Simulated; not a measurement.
# BH7OSi3: a spread of methods and bases, part 2 of 2

Gaussian basis; the settings change from run to run. Earlier steps stand in the parts before.

### Step 7. revPBE0/x2c-TZVPPall

This run has D4 dispersion, high accuracy.

in.yaml

```yaml
crystal:
  periodic: [false, false, false]
  atoms:
    - {symbol: O, position_ang: [-0.099155, 1.163122, 3.017211]}
    - {symbol: Si, position_ang: [0.068363, 0.273275, 1.656598]}
    - {symbol: B, position_ang: [-0.971374, -1.181422, 1.132145]}
    - {symbol: Si, position_ang: [-0.893685, -0.902994, -0.720182]}
    - {symbol: Si, position_ang: [0.788883, 0.049596, -2.033672]}
    - {symbol: H, position_ang: [0.439043, 1.951954, 3.109726]}
    - {symbol: H, position_ang: [1.160677, 0.870637, 0.845233]}
    - {symbol: H, position_ang: [-1.869394, -1.696511, 1.718222]}
    - {symbol: H, position_ang: [-2.004077, -1.319899, -1.629452]}
    - {symbol: H, position_ang: [2.089632, 0.136066, -1.323376]}
    - {symbol: H, position_ang: [0.964062, -0.808836, -3.237897]}
    - {symbol: H, position_ang: [0.403924, 1.409911, -2.500554]}
basis:
  gaussian: {orbitals: x2c-TZVPPall}
hamiltonian: {xc: {name: revPBE0}, dispersion: d4}
accuracy: high
output: {forces: true}
```

Launch:

```console
$ dft run in.yaml --threads 4 --pin off --events-out ev --progress --plain --max-ram 10444MiB
```

Standard output (excerpt; [...] marks lines left out):

```text
Functional definition: revPBE0
  name "revPBE0"
  cite "Zhang & Yang, Phys. Rev. Lett. 80, 890 (1998) doi:10.1103/PhysRevLett.80.890"
  cite "Adamo & Barone, J. Chem. Phys. 110, 6158 (1999) doi:10.1063/1.478522"
  cite "Perdew, Burke & Ernzerhof, Phys. Rev. Lett. 77, 3865 (1996) doi:10.1103/PhysRevLett.77.3865"
[...]
4978 factors; integrals over basis functions are off by at most 8.2e-8 eV
[...]
mean field -26516.97346591 eV, -974.4808010220 hartree, gradient 2.7e-8 eV, S^2 0.000000; 0 other end points of the search recorded, 0 dependent functions left out
[...]
reference -26516.97347046 eV, -974.4808011891 hartree; 31, 31 occupied and 255, 255 virtual orbitals, 4978 factors
Total energy: -26517.74181787 eV, -974.5090374356 hartree
Relativity: scalar
Atom 0 at    -0.099155     1.163122     3.017211 Å, force     0.033119     0.151304     0.126355 eV/Å
[...]
Atom 2 at    -0.971374    -1.181422     1.132145 Å, force    -0.031578    -0.063906     0.044270 eV/Å
Atom 3 at    -0.893685    -0.902994    -0.720182 Å, force    -0.083405    -0.082577    -0.166724 eV/Å
Atom 4 at     0.788883     0.049596    -2.033672 Å, force     0.047131     0.025233    -0.005652 eV/Å
Atom 5 at     0.439043     1.951954     3.109726 Å, force    -0.058448    -0.089936    -0.013033 eV/Å
Atom 6 at     1.160677     0.870637     0.845233 Å, force    -0.001364    -0.005753    -0.006901 eV/Å
Atom 7 at    -1.869394    -1.696511     1.718222 Å, force    -0.000618     0.003270     0.003466 eV/Å
Atom 8 at    -2.004077    -1.319899    -1.629452 Å, force    -0.029449    -0.011597    -0.027862 eV/Å
Atom 9 at     2.089632     0.136066    -1.323376 Å, force    -0.003075    -0.002480    -0.001926 eV/Å
Atom 10 at     0.964062    -0.808836    -3.237897 Å, force     0.000204    -0.004527    -0.006514 eV/Å
Atom 11 at     0.403924     1.409911    -2.500554 Å, force    -0.002624     0.004951    -0.000442 eV/Å
Dipole moment:     0.340075     0.454512     0.034640 e Å
```

Wall time 11 s (4 threads, shared host); peak memory 2.4 GiB.

Largest force 0.204 eV/Å, dipole 2.73 D.

### Step 8. B97/STO-3G

Changes to in.yaml since step 7:

```diff
@@ -16,5 +16,4 @@
 basis:
-  gaussian: {orbitals: x2c-TZVPPall}
-hamiltonian: {xc: {name: revPBE0}, dispersion: d4}
-accuracy: high
+  gaussian: {orbitals: STO-3G}
+hamiltonian: {xc: {name: B97}}
 output: {forces: true}
```

Same command.

Standard output (excerpt; [...] marks lines left out):

```text
Functional definition: B97
  name "B97"
  cite "Becke, J. Chem. Phys. 107, 8554 (1997) doi:10.1063/1.475007"
[...]
      + integral(e_c_pw_opposite_spin*poly(b97_u_opposite, cos0, cos1, cos2))
521 factors; integrals over basis functions are off by at most 3.9e-5 eV
[...]
mean field -26153.53385039 eV, -961.1246414999 hartree, gradient 3.7e-5 eV, S^2 0.000000; 0 other end points of the search recorded, 0 dependent functions left out
[...]
reference -26153.53386952 eV, -961.1246422028 hartree; 31, 31 occupied and 13, 13 virtual orbitals, 521 factors
Total energy: -26153.53386952 eV, -961.1246422028 hartree
Atom 0 at    -0.099155     1.163122     3.017211 Å, force    -2.526796    -2.020353     1.554481 eV/Å
Atom 1 at     0.068363     0.273275     1.656598 Å, force     0.498805    -1.042887    -1.645803 eV/Å
Atom 2 at    -0.971374    -1.181422     1.132145 Å, force     0.057785     0.760196    -1.016839 eV/Å
Atom 3 at    -0.893685    -0.902994    -0.720182 Å, force     0.016551    -0.092597     0.247718 eV/Å
Atom 4 at     0.788883     0.049596    -2.033672 Å, force    -0.401278    -0.320744     0.040718 eV/Å
Atom 5 at     0.439043     1.951954     3.109726 Å, force     2.037123     2.517487    -0.237642 eV/Å
Atom 6 at     1.160677     0.870637     0.845233 Å, force    -0.539989    -0.252679     0.362556 eV/Å
Atom 7 at    -1.869394    -1.696511     1.718222 Å, force     0.630236     0.444616    -0.348873 eV/Å
Atom 8 at    -2.004077    -1.319899    -1.629452 Å, force     0.678473     0.216811     0.536172 eV/Å
Atom 9 at     2.089632     0.136066    -1.323376 Å, force    -0.775270    -0.015626    -0.531538 eV/Å
Atom 10 at     0.964062    -0.808836    -3.237897 Å, force    -0.015209     0.653005     0.748065 eV/Å
Atom 11 at     0.403924     1.409911    -2.500554 Å, force     0.339569    -0.847231     0.290984 eV/Å
Dipole moment:     0.393395     0.538159     0.006921 e Å
```

Run time: 0.8 s. Hardware: 4 threads, shared host.

Largest force 3.589 eV/Å, dipole 3.20 D.

### Step 9. PBEsol/def2-mTZVPP

Options: multiplicity 3, restricted open-shell orbitals, coordinates scaled by 0.96.

in.yaml

```yaml
crystal:
  periodic: [false, false, false]
  atoms:
    - {symbol: O, position_ang: [-0.095188, 1.116597, 2.896522]}
    - {symbol: Si, position_ang: [0.065629, 0.262344, 1.590334]}
    - {symbol: B, position_ang: [-0.932519, -1.134165, 1.086860]}
    - {symbol: Si, position_ang: [-0.857938, -0.866874, -0.691375]}
    - {symbol: Si, position_ang: [0.757328, 0.047613, -1.952325]}
    - {symbol: H, position_ang: [0.421481, 1.873875, 2.985337]}
    - {symbol: H, position_ang: [1.114250, 0.835811, 0.811424]}
    - {symbol: H, position_ang: [-1.794618, -1.628651, 1.649494]}
    - {symbol: H, position_ang: [-1.923914, -1.267103, -1.564274]}
    - {symbol: H, position_ang: [2.006047, 0.130623, -1.270441]}
    - {symbol: H, position_ang: [0.925500, -0.776482, -3.108381]}
    - {symbol: H, position_ang: [0.387767, 1.353515, -2.400532]}
basis:
  gaussian: {orbitals: def2-mTZVPP}
magnetization: {spin_polarized: false, initial_magnetization: 2}
hamiltonian: {xc: {name: PBEsol}}
```

The command is unchanged.

Standard output:

```text
Functional definition: PBEsol
  name "PBEsol"
  cite "Perdew et al., Phys. Rev. Lett. 100, 136406 (2008) doi:10.1103/PhysRevLett.100.136406"
  cite "Perdew, Burke & Ernzerhof, Phys. Rev. Lett. 77, 3865 (1996) doi:10.1103/PhysRevLett.77.3865"
  parent pbesol
  exchange = pbesol_x
  correlation = pbesol_c
1463 factors; their error is unknown
mean field evaluation 1: about -26386.2714 eV, gradient 6.9e1 eV
mean field evaluation 2: about -26358.5448 eV, gradient 1.2e2 eV
mean field evaluation 4: about -26396.6493 eV, gradient 1.3e1 eV
mean field evaluation 8: about -26397.2635 eV, gradient 1.6e-1 eV
mean field evaluation 16: about -26397.2379 eV, gradient 2.1e-4 eV
mean field evaluation 32: about -26395.5012 eV, gradient 2.6e0 eV
mean field -26397.23785280 eV, -970.0805984001 hartree, gradient 2.1e-5 eV, S^2 2.000000; 4 other end points of the search recorded, 0 dependent functions left out
reference -26397.23790821 eV, -970.0806004364 hartree; 32, 30 occupied and 127, 129 virtual orbitals, 1463 factors
Total energy: -26397.23790821 eV, -970.0806004364 hartree
```

Wall time 1.8 s (4 threads, shared host); peak memory 0.33 GiB.

### Step 10. wB97M-V/def2-SVP


in.yaml

```yaml
crystal:
  periodic: [false, false, false]
  atoms:
    - {symbol: O, position_ang: [-0.121310, 1.204254, 2.853555]}
    - {symbol: Si, position_ang: [0.081718, 0.275247, 1.622050]}
    - {symbol: B, position_ang: [-0.849082, -1.055338, 1.143745]}
    - {symbol: Si, position_ang: [-0.946096, -0.767652, -1.007202]}
    - {symbol: Si, position_ang: [0.802537, -0.000621, -1.952441]}
    - {symbol: H, position_ang: [0.305919, 2.028994, 3.104689]}
    - {symbol: H, position_ang: [0.991505, 0.822653, 0.825812]}
    - {symbol: H, position_ang: [-1.903621, -1.732327, 1.722060]}
    - {symbol: H, position_ang: [-1.942119, -1.168131, -1.716028]}
    - {symbol: H, position_ang: [2.185754, 0.112397, -1.501379]}
    - {symbol: H, position_ang: [1.012497, -0.669351, -3.158706]}
    - {symbol: H, position_ang: [0.379857, 1.293784, -2.438952]}
basis:
  gaussian: {orbitals: def2-SVP}
hamiltonian: {xc: {name: wB97M-V}}
output: {forces: true}
```

Same command.

Standard output (excerpt; [...] marks lines left out):

```text
Functional definition: wB97M-V
  name "wB97M-V"
  cite "Mardirossian & Head-Gordon, J. Chem. Phys. 144, 214110 (2016) doi:10.1063/1.4952647"
  cite "Becke, J. Chem. Phys. 107, 8554 (1997) doi:10.1063/1.475007"
  cite "Vydrov & Van Voorhis, J. Chem. Phys. 133, 244103 (2010) doi:10.1063/1.3521275"
  # Of w^i u^j: cxij and so on, Table III.
[...]
  gx(w, u) = 1 - cx + cx01*u + cx10*w
  gss(w, u) = css00 + css04*u^4 + css10*w + css20*w^2 + css43*w^4*u^3
  gos(w, u) = cos00 + cos10*w + (cos20 + cos21*u)*w^2 + (cos60 + cos61*u)*w^6
[...]
      + integral(e_c_pw_mod_opposite_spin*gos(b97_w_opposite, b97_u_opposite)) + vv10(b, c)
1132 factors; integrals over basis functions are off by at most 1.1e-3 eV
423 factors; integrals over basis functions are off by at most 9.1e-6 eV
[...]
Atom 2 at    -0.849082    -1.055338     1.143745 Å, force    -5.763478    -5.735686    -3.515259 eV/Å
Atom 3 at    -0.946096    -0.767652    -1.007202 Å, force     2.951347    -0.026880     9.027380 eV/Å
Atom 4 at     0.802537    -0.000621    -1.952441 Å, force     1.782014     1.628042    -0.834059 eV/Å
Atom 5 at     0.305919     2.028994     3.104689 Å, force     0.020557    -0.183786    -0.175567 eV/Å
Atom 6 at     0.991505     0.822653     0.825812 Å, force     3.084485     1.675043    -2.463148 eV/Å
Atom 7 at    -1.903621    -1.732327     1.722060 Å, force     2.182552     1.432226    -1.132645 eV/Å
Atom 8 at    -1.942119    -1.168131    -1.716028 Å, force    -4.337255    -1.608612    -3.239389 eV/Å
Atom 9 at     2.185754     0.112397    -1.501379 Å, force     0.259224    -0.016215     0.893414 eV/Å
Atom 10 at     1.012497    -0.669351    -3.158706 Å, force     0.118000    -1.320541    -1.938371 eV/Å
Atom 11 at     0.379857     1.293784    -2.438952 Å, force    -0.063811     1.133361    -0.255859 eV/Å
Dipole moment:     0.311562     0.515311     0.110985 e Å
```

Wall time 2.5 s (4 threads, shared host); peak memory 0.4 GiB.

Largest force 9.498 eV/Å, dipole 2.94 D.

### Step 11. The runs in one table

```csv
level,charge,multiplicity,geometry,functions,energy (eV),time
B97/x2c-TZVPPall,0,1,relaxed,286,-26518.601,19 s
PBE/aug-cc-pVTZ,-1,2,relaxed,403,-26456.770,12 s
PBE/cc-pVTZ,0,1,relaxed,260,-26455.738,0.85 s
wB97M-V/def2-TZVPP,0,1,relaxed,286,-26468.246,4.5 s
LC-wPBE/x2c-TZVPPall,1,2,relaxed,286,-26505.437,4.1 s
revPBE0/x2c-TZVPPall,0,1,relaxed,286,-26517.742,11 s
B97/STO-3G,0,1,relaxed,44,-26153.534,0.8 s
PBEsol/def2-mTZVPP,0,3,scaled,159,-26397.238,1.8 s
wB97M-V/def2-SVP,0,1,shaken,117,-26453.137,2.5 s
```

### Step 12. Summary of results

This closing draws on all 2 parts.

| quantity | value |
| --- | --- |
| runs | 9 |
| quickest | B97/STO-3G, 0.8 s |
| slowest | B97/x2c-TZVPPall, 19 s |
| spread of total energies, same state and geometry | 365.1 eV |
| dipole, same state and geometry | 2.72 to 3.20 D |

What this shows: Run time spans a factor of 24, from B97/STO-3G to B97/x2c-TZVPPall. The jobs differ in tasks and options as well as level. Total energies at one charge and spin differ by 365 eV between levels, so only differences within one level mean anything. Some of these runs are scalar-relativistic and others not, which shifts the totals of all-electron atoms past neon by eV; core potentials, where a basis has them, take the core out of the total altogether. At the PBE0-D4/def2-TZVP geometry and in the same state, runs without warnings or point charges leave forces up to 3.59 eV/Å (B97/STO-3G), against 9.5 eV/Å where the atoms were moved. At that geometry and state the dipole changes by 18 % between the lowest and highest value.
